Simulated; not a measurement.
# Th2Au: a line through an energy map

How does the energy of Th2Au (I4/mcm, No. 140; 6 atoms in the cell) vary with shift of Th1 along [1 1 0], at c/a of the conventional cell at fixed volume = 0.953?

Computed with an electronic-structure code (DFT PBEsol, scalar-relativistic, plane waves, PAW, unless a step's input says otherwise).

39 further runs of the same task are left out: 39 set aside as unsound or not needed.

## Step 1: Starting point

It takes space group I4/mcm (No. 140, tetragonal). Conventional cell: a = 7.396 Å, b = 7.396 Å, c = 5.870 Å, α = 90.00°, β = 90.00°, γ = 90.00°. Th (site symmetry m2m) has 4 Au at 3.15 Å and 3 Th at 3.29 to 3.52 Å as nearest neighbours. Au (site symmetry 422) has 2 Au at 2.94 Å and 8 Th at 3.15 Å as nearest neighbours.

Coordinates:

```cif
data_structure
_symmetry_space_group_name_H-M 'P 1'
_symmetry_Int_Tables_number 1
_cell_length_a 5.9971
_cell_length_b 5.9971
_cell_length_c 5.9971
_cell_angle_alpha 103.860
_cell_angle_beta 103.860
_cell_angle_gamma 121.394
_cell_volume 160.55
loop_
_atom_site_label
_atom_site_type_symbol
_atom_site_fract_x
_atom_site_fract_y
_atom_site_fract_z
_atom_site_occupancy
Th1 Th 0.15724 0.65724 0.81447 1
Th2 Th 0.65724 0.84276 0.50000 1
Th3 Th 0.84276 0.34276 0.18553 1
Th4 Th 0.34276 0.15724 0.50000 1
Au1 Au 0.75000 0.75000 0.00000 1
Au2 Au 0.25000 0.25000 0.00000 1
```

It is the result of an earlier relaxation at this level (volume 26.76 Å³/atom; gap on the mesh: none (metal)).

## Step 2: Plan of the line

Atoms count from 1 in the order of the input.

The energy is mapped over a free internal coordinate and the cell.

First coordinate, shift of Th1 along [1 1 0], its symmetry partners moved as symmetry demands (measured in the relaxed cell): 9 values from −0.150 Å. Second coordinate, c/a of the conventional cell at fixed volume: 9 values from 0.635 to 0.953.

Nothing else is relaxed (all other coordinates fixed). Energies count from the relaxed crystal. Points are written as (first, second).

## Step 3: Point (−0.150 Å, 0.953)

input.yaml reads:

```yaml
crystal:
  lattice:
    - [-3.4798858429, 3.4798858429, 3.3145912654]
    - [3.4798858429, -3.4798858429, 3.3145912654]
    - [3.4798858429, 3.4798858429, -3.3145912654]
  atoms:
    - { symbol: Th, position: [0.142895743, 0.642895743, 0.785791486] }
    - { symbol: Th, position: [0.642895743, 0.857104257, 0.5] }
    - { symbol: Th, position: [0.857104257, 0.357104257, 0.214208514] }
    - { symbol: Th, position: [0.357104257, 0.142895743, 0.5] }
    - { symbol: Au, position: [0.75, 0.75, 0.0] }
    - { symbol: Au, position: [0.25, 0.25, 0.0] }
basis:
  ecutwfc: 420
kpoints:
  mp_grid: { grid: [10, 10, 10] }
hamiltonian:
  xc: pbesol
scf:
  occupations: { method: gaussian, width: 0.15 }
output:
  forces: true
  stress: true
  eigenvalues: true
```

Launch:

```
$ dft run input.yaml --threads 4 --pin off --max-ram 10240MiB --backend cpu --events-out ev --progress --plain --runs-dir out
```

What it wrote, shortened:

```text
Warning: RAYON_NUM_THREADS=4 ignored (pool sized by the plan → 4); use --threads N
[...]
Pseudopotentials: kind: paw
Pseudopotential: Th, paw, valence charge 12, recommended cutoff 420 eV (normal), Th.paw
Pseudopotential: Au, paw, valence charge 19, recommended cutoff 420 eV (normal), Au.paw
Functional definition: PBEsol
[...]
Crystal: 6 atoms, lattice volume = 160.554 Å³
Basis set: ecut = 420 eV, 3143 PW (Γ), exchange–correlation on 80×80×80 points (8 copies of the dense FFT grid, shifted against one another)
Bands: 52, of which v1, the nominal top of the filled ones, is band 43 counted from 1 (42 counted from 0)
Symmetry: 16 space group operations
Space group: I4/mcm (ITA 140), of the structure as read, at distance tolerance 5.4e-5 Å
k-points: 102 of 1000
[...]
SCF iter   1: F=—  HF=-78240.261723 eV  |F-HF|=—  |Δ(HF+E_count)|=         —  Δρ=7.75e-3  dr2=1.18e-1  ethr=1.77e-3  ⟨swp⟩=6.8  Hψ=20992  notcnv=0
[...]
SCF iter   7: F=-78240.243843 eV  HF=-78240.243843 eV  |F-HF|=4.58e-9  |Δ(HF+E_count)|=   2.47e-8  Δρ=3.88e-6  dr2=2.23e-8  ethr=1.16e-10  ⟨swp⟩=14.6  Hψ=24411  notcnv=0
[...]
SCF converged after 7 iterations
Free energy (F): -78240.243843 eV
[...]
E sigma→0 (E₀):  -78240.205968 eV
Entropy (-TS):   -0.075751 eV (-12.625 meV/atom)
Fermi energy:    16.825066 eV
[...]
--- Forces (eV/Å), atoms counted from 1 ---
  atom   1  Th     1.30761559     1.30761559     0.00000000
  atom   2  Th    -1.30761559     1.30761559     0.00000000
  atom   3  Th    -1.30761559    -1.30761559     0.00000000
  atom   4  Th     1.30761559    -1.30761559     0.00000000
  atom   5  Au     0.00000000    -0.00000000     0.00000000
  atom   6  Au     0.00000000    -0.00000000     0.00000000
[...]
--- Stress (GPa, compression-positive) ---
        6.283507       0.000000       0.000000
        0.000000       6.283507      -0.000000
       -0.000000      -0.000000      -4.174988
  P = ⅓ Tr σ = 2.7973 GPa (27.973 kbar)
--- Band table (eV; the first three rows and the last of 102) ---
[...]
```

Run time: 17 s. Hardware: 4 threads of Arm Neoverse V1, shared host; peak memory 0.95 GiB.

Energy on the map's scale: 168 meV/atom.

## Step 4: Point (−0.075 Å, 0.953)

input.yaml reads:

```yaml
crystal:
  lattice:
    - [-3.4798858429, 3.4798858429, 3.3145912654]
    - [3.4798858429, -3.4798858429, 3.3145912654]
    - [3.4798858429, 3.4798858429, -3.3145912654]
  atoms:
    - { symbol: Th, position: [0.1500662938, 0.6500662938, 0.8001325877] }
    - { symbol: Th, position: [0.6500662938, 0.8499337062, 0.5] }
    - { symbol: Th, position: [0.8499337062, 0.3499337062, 0.1998674123] }
    - { symbol: Th, position: [0.3499337062, 0.1500662938, 0.5] }
    - { symbol: Au, position: [0.75, 0.75, 0.0] }
    - { symbol: Au, position: [0.25, 0.25, 0.0] }
basis:
  ecutwfc: 420
kpoints:
  mp_grid: { grid: [10, 10, 10] }
hamiltonian:
  xc: pbesol
scf:
  occupations: { method: gaussian, width: 0.15 }
output:
  forces: true
  stress: true
  eigenvalues: true
```

Launch:

```
$ dft run input.yaml --threads 4 --pin off --max-ram 10240MiB --backend cpu --events-out ev --progress --plain --runs-dir out
```

What it wrote, shortened:

```text
Warning: RAYON_NUM_THREADS=4 ignored (pool sized by the plan → 4); use --threads N
[...]
[... 4 set-up lines as earlier in the session ...]
[...]
Crystal: 6 atoms, lattice volume = 160.554 Å³
Basis set: ecut = 420 eV, 3143 PW (Γ), exchange–correlation on 80×80×80 points (8 copies of the dense FFT grid, shifted against one another)
Bands: 52, of which v1, the nominal top of the filled ones, is band 43 counted from 1 (42 counted from 0)
[... 2 set-up lines as earlier in the session ...]
k-points: 102 of 1000
[...]
SCF iter   1: F=—  HF=-78240.608682 eV  |F-HF|=—  |Δ(HF+E_count)|=         —  Δρ=6.94e-3  dr2=6.86e-2  ethr=1.77e-3  ⟨swp⟩=6.7  Hψ=20891  notcnv=0
[...]
SCF iter   7: F=-78240.605158 eV  HF=-78240.605158 eV  |F-HF|=8.73e-10  |Δ(HF+E_count)|=   1.34e-8  Δρ=2.98e-6  dr2=1.05e-8  ethr=1.16e-10  ⟨swp⟩=14.4  Hψ=23949  notcnv=0
[...]
SCF converged after 7 iterations
Free energy (F): -78240.605158 eV
[...]
E sigma→0 (E₀):  -78240.562930 eV
Entropy (-TS):   -0.084458 eV (-14.076 meV/atom)
Fermi energy:    16.938541 eV
[...]
--- Forces (eV/Å), atoms counted from 1 ---
  atom   1  Th     0.56630520     0.56630520    -0.00000000
  atom   2  Th    -0.56630520     0.56630520     0.00000000
  atom   3  Th    -0.56630520    -0.56630520    -0.00000000
  atom   4  Th     0.56630520    -0.56630520     0.00000000
  atom   5  Au     0.00000000    -0.00000000     0.00000000
  atom   6  Au     0.00000000    -0.00000000     0.00000000
[...]
--- Stress (GPa, compression-positive) ---
        5.274711       0.000000       0.000000
        0.000000       5.274711      -0.000000
        0.000000      -0.000000      -3.274470
  P = ⅓ Tr σ = 2.4250 GPa (24.250 kbar)
--- Band table (eV; the first three rows and the last of 102) ---
[...]
```

Wall time 16 s (4 threads of Arm Neoverse V1, shared host); peak memory 0.95 GiB.

That is 107 meV/atom from the zero.

## Step 5: Grid point (−0.037 Å, 0.953)

input.yaml reads:

```yaml
crystal:
  lattice:
    - [-3.4798858429, 3.4798858429, 3.3145912654]
    - [3.4798858429, -3.4798858429, 3.3145912654]
    - [3.4798858429, 3.4798858429, -3.3145912654]
  atoms:
    - { symbol: Th, position: [0.1536515693, 0.6536515693, 0.8073031385] }
    - { symbol: Th, position: [0.6536515693, 0.8463484307, 0.5] }
    - { symbol: Th, position: [0.8463484307, 0.3463484307, 0.1926968615] }
    - { symbol: Th, position: [0.3463484307, 0.1536515693, 0.5] }
    - { symbol: Au, position: [0.75, 0.75, 0.0] }
    - { symbol: Au, position: [0.25, 0.25, 0.0] }
basis:
  ecutwfc: 420
kpoints:
  mp_grid: { grid: [10, 10, 10] }
hamiltonian:
  xc: pbesol
scf:
  occupations: { method: gaussian, width: 0.15 }
output:
  forces: true
  stress: true
  eigenvalues: true
```

Launch:

```
$ dft run input.yaml --threads 4 --pin off --max-ram 10240MiB --backend cpu --events-out ev --progress --plain --runs-dir out
```

What it wrote, shortened:

```text
[...]
SCF converged after 7 iterations
Free energy (F): -78240.691522 eV
[...]
E sigma→0 (E₀):  -78240.647481 eV
Entropy (-TS):   -0.088083 eV (-14.680 meV/atom)
Fermi energy:    16.991396 eV
[...]
--- Forces (eV/Å), atoms counted from 1 ---
  atom   1  Th     0.30690189     0.30690189     0.00000000
  atom   2  Th    -0.30690189     0.30690189    -0.00000000
  atom   3  Th    -0.30690189    -0.30690189     0.00000000
  atom   4  Th     0.30690189    -0.30690189     0.00000000
  atom   5  Au     0.00000000     0.00000000     0.00000000
  atom   6  Au     0.00000000     0.00000000     0.00000000
[...]
--- Stress (GPa, compression-positive) ---
        5.174840       0.000000       0.000000
        0.000000       5.174840       0.000000
        0.000000       0.000000      -2.691198
  P = ⅓ Tr σ = 2.5528 GPa (25.528 kbar)
--- Band table (eV; the first three rows and the last of 102) ---
[...]
```

Run time: 14 s. Hardware: 4 threads of Arm Neoverse V1, shared host; peak memory 0.95 GiB.

That is 93 meV/atom from the zero.

## Step 6: Grid point (0.000 Å, 0.953)

input.yaml reads:

```yaml
crystal:
  lattice:
    - [-3.4798858429, 3.4798858429, 3.3145912654]
    - [3.4798858429, -3.4798858429, 3.3145912654]
    - [3.4798858429, 3.4798858429, -3.3145912654]
  atoms:
    - { symbol: Th, position: [0.1572368447, 0.6572368447, 0.8144736894] }
    - { symbol: Th, position: [0.6572368447, 0.8427631553, 0.5] }
    - { symbol: Th, position: [0.8427631553, 0.3427631553, 0.1855263107] }
    - { symbol: Th, position: [0.3427631553, 0.1572368447, 0.5] }
    - { symbol: Au, position: [0.75, 0.75, 0.0] }
    - { symbol: Au, position: [0.25, 0.25, 0.0] }
basis:
  ecutwfc: 420
kpoints:
  mp_grid: { grid: [10, 10, 10] }
hamiltonian:
  xc: pbesol
scf:
  occupations: { method: gaussian, width: 0.15 }
output:
  forces: true
  stress: true
  eigenvalues: true
```

Launch:

```
$ dft run input.yaml --threads 4 --pin off --max-ram 10240MiB --backend cpu --events-out ev --progress --plain --runs-dir out
```

What it wrote, shortened:

```text
[...]
SCF converged after 7 iterations
Free energy (F): -78240.730048 eV
[...]
E sigma→0 (E₀):  -78240.684410 eV
Entropy (-TS):   -0.091274 eV (-15.212 meV/atom)
Fermi energy:    17.038125 eV
[...]
--- Forces (eV/Å), atoms counted from 1 ---
  atom   1  Th     0.08340164     0.08340164     0.00000000
  atom   2  Th    -0.08340164     0.08340164     0.00000000
  atom   3  Th    -0.08340164    -0.08340164     0.00000000
  atom   4  Th     0.08340164    -0.08340164     0.00000000
  atom   5  Au    -0.00000000     0.00000000     0.00000000
  atom   6  Au    -0.00000000     0.00000000     0.00000000
[...]
--- Stress (GPa, compression-positive) ---
        5.216684       0.000000      -0.000000
        0.000000       5.216684      -0.000000
        0.000000      -0.000000      -2.016178
  P = ⅓ Tr σ = 2.8057 GPa (28.057 kbar)
--- Band table (eV; the first three rows and the last of 102) ---
[...]
```

Wall time 16 s (4 threads of Arm Neoverse V1, shared host); peak memory 0.95 GiB.

That is 87 meV/atom from the zero.

(Continued in part 2 of 2.)
